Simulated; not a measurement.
# SiC2N4: field gradients as cell or settings change

More tests of how the quadrupolar parameters of SiC2N4 respond to changes of cell, atoms or settings. The cell is a COD entry. Its positions were relaxed in an earlier run. Planned: z stretched by +2 %, ions relaxed; z stretched by +3 %, ions relaxed; functional LDA at the relaxed positions; functional PBEsol at the relaxed positions.

Method: DFT, PBE, plane-wave PAW, default files, scalar-relativistic, as far as a step names no other.

### Step 1. The system as given

The structure is cubic, space group Pn-3m (No. 224). Conventional cell: a = 6.189 Å, b = 6.189 Å, c = 6.189 Å, α = 90.00°, β = 90.00°, γ = 90.00°. Around Si (site symmetry -43m) lie 4 N at 1.58 Å. C (site symmetry -3m) has 2 N at 1.10 Å as nearest neighbours. N (site symmetry 3m) has 1 C at 1.10 Å as nearest neighbours.

Structure file:

```cif
data_structure
_symmetry_space_group_name_H-M 'P 1'
_symmetry_Int_Tables_number 1
_cell_length_a 6.1885
_cell_length_b 6.1885
_cell_length_c 6.1885
_cell_angle_alpha 90.000
_cell_angle_beta 90.000
_cell_angle_gamma 90.000
_cell_volume 237.00
loop_
_atom_site_label
_atom_site_type_symbol
_atom_site_fract_x
_atom_site_fract_y
_atom_site_fract_z
_atom_site_occupancy
Si1 Si 0.00000 0.00000 0.00000 1
Si2 Si 0.50000 0.50000 0.50000 1
C1 C 0.75000 0.75000 0.75000 1
C2 C 0.75000 0.25000 0.25000 1
C3 C 0.25000 0.25000 0.75000 1
C4 C 0.25000 0.75000 0.25000 1
N1 N 0.85300 0.85300 0.85300 1
N2 N 0.64700 0.35300 0.35300 1
N3 N 0.14700 0.14700 0.85300 1
N4 N 0.35300 0.64700 0.35300 1
N5 N 0.85300 0.14700 0.14700 1
N6 N 0.64700 0.64700 0.64700 1
N7 N 0.14700 0.85300 0.14700 1
N8 N 0.35300 0.35300 0.64700 1
```

The earlier run gave: gap on the mesh 4.22 eV, largest force 8.956 eV/Å, pressure 43.2 GPa.

The printed gradients, by site:

| site | atoms | first shell | V_zz (10²¹ V/m²) | η | C_Q (MHz) |
| --- | --- | --- | --- | --- | --- |
| Si | 1, 2 | 4 N at 1.58 Å | 0.00 | – | – |
| C | 3, 4, 5, 6 | 2 N at 1.10 Å, angle 180° | -3.63 | 0.00 | – |
| N | 7, 8, 9, 10, … | 1 C at 1.10 Å, 1 Si at 1.58 Å, angle 180° | 1.98 | 0.00 | 0.979 (¹⁴N) |

V_zz is the principal component of the electric field gradient with the largest magnitude, η = (V_xx − V_yy)/V_zz and C_Q = eQV_zz/h. Q values from Pyykkö, Mol. Phys. 116, 1328 (2018). A dash under C_Q marks elements without a common quadrupolar isotope.

### Step 2. Z stretched by +2 %, ions relaxed

The input, input.yaml:

```yaml
crystal:
  lattice:
    - [6.1885, 0.0, 0.0]
    - [0.0, 6.1885, 0.0]
    - [0.0, 0.0, 6.31227]
  atoms:
    - { symbol: Si, position: [0.0, 0.0, 0.0] }
    - { symbol: Si, position: [0.5, 0.5, 0.5] }
    - { symbol: C, position: [0.75, 0.75, 0.75] }
    - { symbol: C, position: [0.75, 0.25, 0.25] }
    - { symbol: C, position: [0.25, 0.25, 0.75] }
    - { symbol: C, position: [0.25, 0.75, 0.25] }
    - { symbol: "N", position: [0.8567194649, 0.8567194649, 0.8567194649] }
    - { symbol: "N", position: [0.6432805351, 0.3567194649, 0.3567194649] }
    - { symbol: "N", position: [0.1432805351, 0.1432805351, 0.8567194649] }
    - { symbol: "N", position: [0.3567194649, 0.6432805351, 0.3567194649] }
    - { symbol: "N", position: [0.8567194649, 0.1432805351, 0.1432805351] }
    - { symbol: "N", position: [0.6432805351, 0.6432805351, 0.6432805351] }
    - { symbol: "N", position: [0.1432805351, 0.8567194649, 0.1432805351] }
    - { symbol: "N", position: [0.3567194649, 0.3567194649, 0.6432805351] }
kpoints:
  mp_grid: { grid: [5, 5, 5] }
scf:
  occupations: { method: fermi_dirac, width: 0.02 }
hamiltonian:
  xc: pbe
  pseudopotentials: { kind: paw }
output:
  forces: true
  stress: true
  populations: true
  efg:
    quadrupole_moments_barn: { "N": 0.02044 }
    contact_densities: true
  write_density: true
  write_potential: true
  elf: true
  volumetric_format: npy
relax:
  f_tol: 0.02
  max_steps: 60
```

Started as:

```sh
$ dft run input.yaml --threads 4 --pin off --max-ram 8192MiB --backend cpu --events-out ev --progress --plain --runs-dir out
```

Output:

```text
Warning: output.stress: scf.convergence.dr2_threshold = 1e-7 eV (the SCF's general default) is looser than the 1.4e-9 eV advised for a printed stress (1e-10 eV for each atom of the cell: 14). What an SCF threshold leaves in a stress goes as its square root, and in the free energy as the threshold itself, and one threshold admits the most on a small cell: of the crystals measured, under no hybrid functional and no lock of the moments, on runs that ended without the residual-converged pass, on stresses that held no estimate of that error, the worst erred by over 100 MPa in a component at 1e-7 eV an atom and by under 5 at 1e-10. Every solve of this run answers to scf.convergence.dr2_threshold, and the tensor of one is reported: a single SCF on the reported geometry and on this run's grids (its basis.xc_grid and basis.ecutrho_ratio typed), with scf.convergence.dr2_threshold at 1.4e-9 eV or tighter, prints it and tightens no other solve. Else set scf.convergence.dr2_threshold to 1.4e-9 eV or tighter. The threshold is an SCF's pass mark: one that does not reach it within its budget of iterations ends unconverged, or closes short of it on a stop that the run arms, and scf.convergence.dr2_threshold's page says what that costs each kind of run
Warning: RAYON_NUM_THREADS=4 ignored (pool sized by the plan → 4); use --threads N
Engine: dft, aarch64-unknown-linux-gnu
Pseudopotentials: kind: paw
Pseudopotential: Si, paw, valence charge 4, recommended cutoff 420 eV (normal), Si.paw
Pseudopotential: C, paw, valence charge 4, recommended cutoff 420 eV (normal), C.paw
Pseudopotential: N, paw, valence charge 5, recommended cutoff 420 eV (normal), N.paw
Functional definition: PBE
  parameter kappa = 0.804
  parameter beta = 0.06672455060314922
  exchange = pbe_x(kappa = kappa, mu = beta*pi^2/3)
  correlation = pbe_c(beta = beta)
Crystal: 14 atoms, lattice volume = 241.744 Å³
Basis set: ecut = 420 eV, 4753 PW (Γ), exchange–correlation on 90×90×90 points (8 copies of the dense FFT grid, shifted against one another)
Bands: 46, of which v1, the nominal top of the filled ones, is band 32 counted from 1 (31 counted from 0)
Symmetry: 16 space group operations
Space group: P42/nnm (ITA 134), of the structure as read, at distance tolerance 6.2e-5 Å
k-points: 18 of 125
Non-local potential: Si, projectors of the file, l = 0: 2, l = 1: 2, l = 2: 2
Non-local potential: C, projectors of the file, l = 0: 2, l = 1: 2, l = 2: 1
Non-local potential: N, projectors of the file, l = 0: 2, l = 1: 2, l = 2: 1
PAW form: soft (Blöchl's): semilocal exchange-correlation on the pseudo side does not see the compensation charge
PAW one-centre angular grid: Si, 110 points (default); XC on 64 Gauss nodes
PAW one-centre angular grid: C, 110 points (default); XC on 64 Gauss nodes
PAW one-centre angular grid: N, 110 points (default); XC on 64 Gauss nodes
Initial density: superposition of atomic densities (neutral atoms: chi_scale 0, normalization atom), corrected by the library's trained network
Initial wavefunctions: pseudopotential atomic-orbital guess
Functional: x = pbe(κ = 0.804, μ = 0.2195149727645171), c = pbe(β = 0.06672455060314922)
SCF iter   1: F=—  HF=-5344.743815 eV  |F-HF|=—  |Δ(HF+E_count)|=         —  Δρ=5.05e-3  dr2=4.94e-2  ethr=1.77e-3  ⟨swp⟩=8.1  Hψ=4612  notcnv=0  defer=21
preconditioner: auto → Resta (q_TF=auto, 2.186 Å⁻¹)  ε∞=2.6  [insulator: Δε(μ)=4.183 eV  Ē_g=15.153 eV  σ=0.020 eV  W_gap=1.00  n_scr=32 (ndim 8)  ℏωp=19.1 eV  f_vac=0.362  D(μ)=0.00/eV (n_scr^D=0)  ε∞_Penn≈2.6]
SCF iter   2: F=—  HF=-5344.743536 eV  |F-HF|=—  |Δ(HF+E_count)|=   2.78e-4  Δρ=2.43e-3  dr2=9.00e-3  ethr=7.71e-5  ⟨swp⟩=3.2  Hψ=1590  notcnv=0  defer=134
SCF iter   3: F=—  HF=-5344.746921 eV  |F-HF|=—  |Δ(HF+E_count)|=   3.38e-3  Δρ=5.55e-4  dr2=5.01e-4  ethr=1.41e-5  ⟨swp⟩=2.0  Hψ=1244  notcnv=0  defer=134
SCF iter   4: F=—  HF=-5344.747234 eV  |F-HF|=—  |Δ(HF+E_count)|=   3.13e-4  Δρ=1.57e-4  dr2=5.54e-5  ethr=7.82e-7  ⟨swp⟩=2.0  Hψ=1349  notcnv=0  defer=134
iter 5 did not close the SCF: its close was put off for the readings that it lacked (scf_convergence_deferred on its scf_iter line)
SCF iter   5: F=-5344.747272 eV  HF=-5344.747270 eV  |F-HF|=1.78e-6  |Δ(HF+E_count)|=   3.61e-5  Δρ=4.93e-5  dr2=6.58e-6  ethr=8.66e-8  ⟨swp⟩=2.0  Hψ=1126  notcnv=0  defer=134
SCF iter   6: F=-5344.747274 eV  HF=-5344.747274 eV  |F-HF|=5.90e-8  |Δ(HF+E_count)|=   4.02e-6  Δρ=1.24e-5  dr2=4.95e-7  ethr=1.03e-8  ⟨swp⟩=8.6  Hψ=5895  notcnv=0
SCF 1 converged in 6 iterations: F = -5344.747274 eV  dr2 = 4.95e-7
relax step   1: F+E_penalty+E_count = -5344.74727424 eV  Δ(F+E_penalty+E_count) = +0.000e0 eV  max|allowed force component| = 2.368e-1 eV/Å  Δτ_max = 0.0000 Å  (6 SCF iters, dr2 threshold 1.00e-5 eV, accepted)
[... from here on, the SCF cycles and remarks between the steps are left out ...]
relax step   2: F+E_penalty+E_count = -5344.75036717 eV  Δ(F+E_penalty+E_count) = -3.093e-3 eV  max|allowed force component| = 5.850e-2 eV/Å  Δτ_max = 0.0018 Å  (4 SCF iters, dr2 threshold 3.50e-6 eV, accepted)
relax step   3: F+E_penalty+E_count = -5344.75169664 eV  Δ(F+E_penalty+E_count) = -1.329e-3 eV  max|allowed force component| = 1.208e-1 eV/Å  Δτ_max = 0.0018 Å  (5 SCF iters, accepted)
relax step   4: F+E_penalty+E_count = -5344.76386654 eV  Δ(F+E_penalty+E_count) = -1.217e-2 eV  max|allowed force component| = 3.788e-1 eV/Å  Δτ_max = 0.0158 Å  (6 SCF iters, dr2 threshold 9.12e-7 eV, accepted)
relax step   5: F+E_penalty+E_count = -5344.78023080 eV  Δ(F+E_penalty+E_count) = -1.636e-2 eV  max|allowed force component| = 6.071e-1 eV/Å  Δτ_max = 0.0164 Å  (4 SCF iters, dr2 threshold 1.00e-4 eV, accepted)
relax step   6: F+E_penalty+E_count = -5344.80991092 eV  Δ(F+E_penalty+E_count) = -2.968e-2 eV  max|allowed force component| = 9.088e-1 eV/Å  Δτ_max = 0.0226 Å  (5 SCF iters, dr2 threshold 1.00e-4 eV, accepted)
relax step   7: F+E_penalty+E_count = -5344.86818264 eV  Δ(F+E_penalty+E_count) = -5.827e-2 eV  max|allowed force component| = 1.193e0 eV/Å  Δτ_max = 0.0283 Å  (5 SCF iters, dr2 threshold 1.00e-4 eV, accepted)
relax step   8: F+E_penalty+E_count = -5344.99937802 eV  Δ(F+E_penalty+E_count) = -1.312e-1 eV  max|allowed force component| = 1.763e0 eV/Å  Δτ_max = 0.0492 Å  (5 SCF iters, dr2 threshold 1.00e-4 eV, accepted)
relax step   9: F+E_penalty+E_count = -5345.37789030 eV  Δ(F+E_penalty+E_count) = -3.785e-1 eV  max|allowed force component| = 2.844e0 eV/Å  Δτ_max = 0.1038 Å  (5 SCF iters, dr2 threshold 1.00e-4 eV, accepted)
relax step  10: F+E_penalty+E_count = -5346.26447080 eV  Δ(F+E_penalty+E_count) = -8.866e-1 eV  max|allowed force component| = 2.420e0 eV/Å  Δτ_max = 0.1953 Å  (6 SCF iters, dr2 threshold 1.00e-4 eV, accepted)
relax step  11: F+E_penalty+E_count = -5345.70469345 eV  Δ(F+E_penalty+E_count) = +5.598e-1 eV  max|allowed force component| = 1.259e0 eV/Å  Δτ_max = 0.1970 Å  (6 SCF iters, dr2 threshold 1.00e-4 eV, rejected (line search))
relax step  12: F+E_penalty+E_count = -5346.53132034 eV  Δ(F+E_penalty+E_count) = -2.668e-1 eV  max|allowed force component| = 2.889e-1 eV/Å  Δτ_max = 0.0350 Å  (8 SCF iters, accepted)
relax step  13: F+E_penalty+E_count = -5346.53762498 eV  Δ(F+E_penalty+E_count) = -6.305e-3 eV  max|allowed force component| = 5.681e-3 eV/Å  Δτ_max = 0.0066 Å  (5 SCF iters, dr2 threshold 5.22e-6 eV, accepted)
relax step  14: F+E_penalty+E_count = -5346.53762501 eV  Δ(F+E_penalty+E_count) = -3.095e-8 eV  max|allowed force component| = 5.773e-3 eV/Å  Δτ_max = 0.0000 Å  (3 SCF iters, accepted)
NSCF: frozen V_eff on 18 k-points
the band table was solved once a step of the walk had ended and its energy, with any forces and stress, was formed, with the checks that follow a solve (4758 applications of the Hamiltonian). They found nothing against the state; the energy, forces and stress were not computed again (output.eigenvalues in the input reference)
SCF converged after 3 iterations
Free energy (F): -5346.537625 eV
Harris-Foulkes:  -5346.537625 eV  (|F-HF|=1.73e-9)
Internal energy: -5346.537625 eV  (E = F + TS)
E sigma→0 (E₀):  -5346.537625 eV
Fermi energy:    2.580818 eV
--- Per-component energies (eV) ---
  E_band       = -473.395928
  E_kinetic    = 1522.033965
  E_local      = -4530.430887  (includes V_loc(G=0)·N_el)
  E_nonlocal   = 539.014060
  E_hartree    = 1563.798174
  E_xc         = -779.269704
  E_vxc        = -935.893491  (∫ρ·V_xc dr)
  E_paw        = -2450.411692  (= ΣΔE_a)
  E_vpaw       = -195.717596  (= ΣTr[D̂ρ^β])
  E_aug_tail   = 0.000880  (compensation charges beyond the density's cutoff)
  E_ewald      = -1211.272422
  E_smearing   = -0.000000  (= −TS)
  E_closure    = -0.000000  (closes the sum)
  Σ components = -5346.537625   (vs F -5346.537625, Δ=0.00e0)
--- Forces (eV/Å), atoms counted from 1 ---
  atom   1  Si     0.00000000     0.00000000    -0.00000000
  atom   2  Si    -0.00000000     0.00000000     0.00000000
  atom   3  C      0.00000000    -0.00000000    -0.00000000
  atom   4  C     -0.00000000    -0.00000000    -0.00000000
  atom   5  C     -0.00000000    -0.00000000     0.00000000
  atom   6  C     -0.00000000    -0.00000000     0.00000000
  atom   7  N     -0.00577303    -0.00577303    -0.00254742
  atom   8  N      0.00577303    -0.00577303    -0.00254742
  atom   9  N      0.00577303     0.00577303    -0.00254742
  atom  10  N     -0.00577303     0.00577303    -0.00254742
  atom  11  N     -0.00577303     0.00577303     0.00254742
  atom  12  N      0.00577303     0.00577303     0.00254742
  atom  13  N      0.00577303    -0.00577303     0.00254742
  atom  14  N     -0.00577303    -0.00577303     0.00254742
  max |Σ_I F_I| component: 2.60e-18 eV/Å
--- Stress (GPa, compression-positive) ---
        9.577937       0.000000       0.000000
        0.000000       9.577937       0.000000
        0.000000       0.000000      17.434601
  P = ⅓ Tr σ = 12.1968 GPa (121.968 kbar)
--- PAW observables at the nuclei: V_zz in 10²¹ V/m², potentials from the cell's mean, atoms counted from 1 ---
  atom   1  Si V_zz =    +6.609536   η = 0.0000   by run symmetry: allowed
            electrostatic potential = -1351.484339 V   contact ρ = 12802.471343 e/Å³
  atom   2  Si V_zz =    +6.609536   η = 0.0000   by run symmetry: allowed
            electrostatic potential = -1351.484339 V   contact ρ = 12802.471343 e/Å³
  atom   3  C  V_zz =    -3.543404   η = 0.7822   by run symmetry: allowed
            electrostatic potential = -406.790597 V   contact ρ = 869.373210 e/Å³
  atom   4  C  V_zz =    -3.543404   η = 0.7822   by run symmetry: allowed
            electrostatic potential = -406.790597 V   contact ρ = 869.373210 e/Å³
  atom   5  C  V_zz =    -3.543404   η = 0.7822   by run symmetry: allowed
            electrostatic potential = -406.790597 V   contact ρ = 869.373210 e/Å³
  atom   6  C  V_zz =    -3.543404   η = 0.7822   by run symmetry: allowed
            electrostatic potential = -406.790597 V   contact ρ = 869.373210 e/Å³
  atom   7  N  V_zz =    -3.696651   η = 0.6002   by run symmetry: allowed   C_q = -1.8270 MHz
            electrostatic potential = -507.781654 V   contact ρ = 1413.164289 e/Å³
  atom   8  N  V_zz =    -3.696651   η = 0.6002   by run symmetry: allowed   C_q = -1.8270 MHz
            electrostatic potential = -507.781654 V   contact ρ = 1413.164289 e/Å³
  atom   9  N  V_zz =    -3.696651   η = 0.6002   by run symmetry: allowed   C_q = -1.8270 MHz
            electrostatic potential = -507.781654 V   contact ρ = 1413.164289 e/Å³
  atom  10  N  V_zz =    -3.696651   η = 0.6002   by run symmetry: allowed   C_q = -1.8270 MHz
            electrostatic potential = -507.781654 V   contact ρ = 1413.164289 e/Å³
  atom  11  N  V_zz =    -3.696651   η = 0.6002   by run symmetry: allowed   C_q = -1.8270 MHz
            electrostatic potential = -507.781654 V   contact ρ = 1413.164289 e/Å³
  atom  12  N  V_zz =    -3.696651   η = 0.6002   by run symmetry: allowed   C_q = -1.8270 MHz
            electrostatic potential = -507.781654 V   contact ρ = 1413.164289 e/Å³
  atom  13  N  V_zz =    -3.696651   η = 0.6002   by run symmetry: allowed   C_q = -1.8270 MHz
            electrostatic potential = -507.781654 V   contact ρ = 1413.164289 e/Å³
  atom  14  N  V_zz =    -3.696651   η = 0.6002   by run symmetry: allowed   C_q = -1.8270 MHz
            electrostatic potential = -507.781654 V   contact ρ = 1413.164289 e/Å³
--- Band table (eV; the first three rows and the last of 18) ---
  k-point 0: bands = ["-18.2995", "-17.7648", "-17.7648", "-17.6090", "-16.8844", "-16.0062", "-16.0062", "-15.7172", "-10.8635", "-9.7638", "-7.9176", "-7.9176", "-7.1352", "-7.1352", "-5.6314", "-5.5994", "-4.9151", "-4.4098", "-4.3325", "-4.3325", "-3.9422", "-3.6045", "-3.5848", "-3.5848", "-2.5794", "-1.7796", "-1.2798", "-0.8969", "-0.8969", "0.1478", "0.1478", "1.2418", "3.9884", "4.5702", "5.1035", "5.7732", "6.7374", "6.7374", "7.1467", "7.2909", "7.2909", "8.1464", "8.3402", "8.3402", "8.6127", "8.6256"]
[... 3 lines left out ...]
--- Relaxed structure (14 steps of the walk, 13 accepted, 0 SCFs on fresh bases) ---
  F+E_penalty+E_count = -5346.53762501 eV   max|allowed force component| = 5.773e-3 eV/Å
  atoms:
    - { symbol: Si, position: [-1.3765421920082886e-19, -4.2047106955889327e-19, 1.4703973414633915e-18] }
    - { symbol: Si, position: [0.49999999999999994, 0.49999999999999994, 0.5] }
    - { symbol: C, position: [0.7499999999999999, 0.7499999999999999, 0.7500000000000001] }
    - { symbol: C, position: [0.7499999999999999, 0.24999999999999997, 0.25] }
    - { symbol: C, position: [0.24999999999999997, 0.24999999999999997, 0.7500000000000001] }
    - { symbol: C, position: [0.24999999999999997, 0.7499999999999999, 0.25] }
    - { symbol: N, position: [0.8208643773338065, 0.8208643773338065, 0.9116771998887493] }
    - { symbol: N, position: [0.6791356226661933, 0.32086437733380657, 0.4116771998887495] }
    - { symbol: N, position: [0.17913562266619343, 0.17913562266619343, 0.9116771998887493] }
    - { symbol: N, position: [0.32086437733380657, 0.6791356226661933, 0.4116771998887495] }
    - { symbol: N, position: [0.8208643773338065, 0.17913562266619343, 0.08832280011125039] }
    - { symbol: N, position: [0.6791356226661933, 0.6791356226661933, 0.5883228001112508] }
    - { symbol: N, position: [0.17913562266619343, 0.8208643773338065, 0.08832280011125039] }
    - { symbol: N, position: [0.32086437733380657, 0.32086437733380657, 0.5883228001112508] }
--- Löwdin populations: 14 sites ---
  site symbol       q [e]
     0     Si      2.4033
     1     Si      2.4033
     2      C      3.5657
     3      C      3.5657
     4      C      3.5657
     5      C      3.5657
     6      N      5.4901
     7      N      5.4901
     8      N      5.4901
     9      N      5.4901
    10      N      5.4901
    11      N      5.4901
    12      N      5.4901
    13      N      5.4901
  spilling = 0.015784 (of n_electrons = 64.000000)
```

Run time: 46 s. Hardware: 4 threads of Arm Neoverse V1, shared host; peak memory 0.72 GiB.

Relaxation path:

| step | energy change (eV) | largest force component (eV/Å) |
| --- | --- | --- |
| 1 | 0.0000 | 0.237 |
| 2 | -0.0031 | 0.059 |
| 3 | -0.0044 | 0.121 |
| 4 | -0.0166 | 0.379 |
| 5 | -0.0330 | 0.607 |
| 6 | -0.0626 | 0.909 |
| 7 | -0.1209 | 1.193 |
| 8 | -0.2521 | 1.763 |
| 9 | -0.6306 | 2.844 |
| 10 | -1.5172 | 2.420 |
| 11 (rejected) | -0.9574 | 1.259 |
| 12 | -1.7840 | 0.289 |
| 13 | -1.7904 | 0.006 |
| 14 | -1.7904 | 0.006 |

Atom 11 and its like (N) moved farthest, 0.468 Å; the mean move was 0.267 Å.

The run ends with gap on the mesh 2.71 eV, largest force 0.009 eV/Å, pressure 12.2 GPa.

Site by site (atoms counted from 1):

| site | atoms | first shell | V_zz (10²¹ V/m²) | η | C_Q (MHz) |
| --- | --- | --- | --- | --- | --- |
| Si | 1, 2 | 4 N at 1.66 Å | 6.61 | 0.00 | – |
| C | 3, 4, 5, 6 | 2 N at 1.19 Å, angle 180° | -3.54 | 0.78 | – |
| N | 7, 8, 9, 10, … | 1 C at 1.19 Å, 1 Si at 1.66 Å, angle 141° | -3.70 | 0.60 | -1.83 (¹⁴N) |

Direction of the V_zz axis (Cartesian unit vector):

| site | atom | x | y | z |
| --- | --- | --- | --- | --- |
| Si | 1 | 0.00 | 0.00 | 1.00 |
| C | 3 | 0.45 | 0.45 | 0.77 |
| N | 7 | -0.71 | 0.71 | 0.00 |

Density in a lattice plane of the grid's cell (edges 6.19 and 6.31 Å, at 0.179 of the third edge), which holds N.

Values in e/Å³, 12 rows by 12 columns:
```
0.31 1.75 3.74 2.55 0.41 0.05 0.01 0.01 0.04 0.14 0.23 0.19
0.17 0.86 2.64 2.27 0.58 0.09 0.01 0.00 0.01 0.02 0.03 0.05
0.05 0.26 0.97 1.42 0.72 0.14 0.03 0.01 0.00 0.00 0.01 0.01
0.02 0.08 0.35 0.82 0.67 0.21 0.05 0.01 0.01 0.01 0.01 0.01
0.01 0.03 0.13 0.41 0.54 0.23 0.06 0.04 0.05 0.04 0.02 0.01
0.00 0.01 0.05 0.16 0.23 0.13 0.06 0.13 0.23 0.16 0.05 0.01
0.01 0.01 0.02 0.04 0.05 0.04 0.06 0.23 0.54 0.41 0.13 0.03
0.02 0.01 0.01 0.01 0.01 0.01 0.05 0.21 0.67 0.82 0.35 0.08
0.05 0.01 0.01 0.00 0.00 0.01 0.03 0.14 0.72 1.42 0.97 0.26
0.17 0.05 0.03 0.02 0.01 0.00 0.01 0.09 0.58 2.27 2.64 0.86
0.31 0.19 0.23 0.14 0.04 0.01 0.01 0.05 0.41 2.55 3.74 1.75
0.34 0.83 1.81 0.94 0.18 0.03 0.01 0.03 0.18 0.94 1.81 0.83
```
Columns run along the first of these edges and rows up along the second, over one cell in 12 and 12 even steps from the bottom left corner. Atoms in the plane (fractional): N at (0.18, 0.91), N at (0.82, 0.09).

ELF in the same plane.

Ten even steps from '0' (0.00) to '9' (0.86):
```
379856898620000368999852
589512798520000135665321
578767997520000001111002
357899987531000000000001
235787566642000000000000
023566677753100000000000
002356788764100000000000
001246788874100134421000
000246788873002577653100
000246788751015788764200
000135677520037888764200
000012443100147888764210
000000000000146788765320
000000000000135777666532
200000000000024666578753
310000000000013578999875
520011110000002579976787
512356653100002589721598
325899986300002689865897
258999998520002589999985
```
Columns run along the first of these edges and rows up along the second, over one cell in 24 and 20 even steps from the bottom left corner. Atoms in the plane (fractional): N at (0.18, 0.91), N at (0.82, 0.09).

Both are smooth fields of the valence electrons: close to the nuclei they are not physical.

The highest ELF values outside the cores: 0.91 on the N–Si line, 0.7 Å from N; 0.86 beside N, off the lines to its neighbours, 0.7 Å from N; 0.86 on the C–N line, 0.5 Å from C.

[end of part 1 of 4]
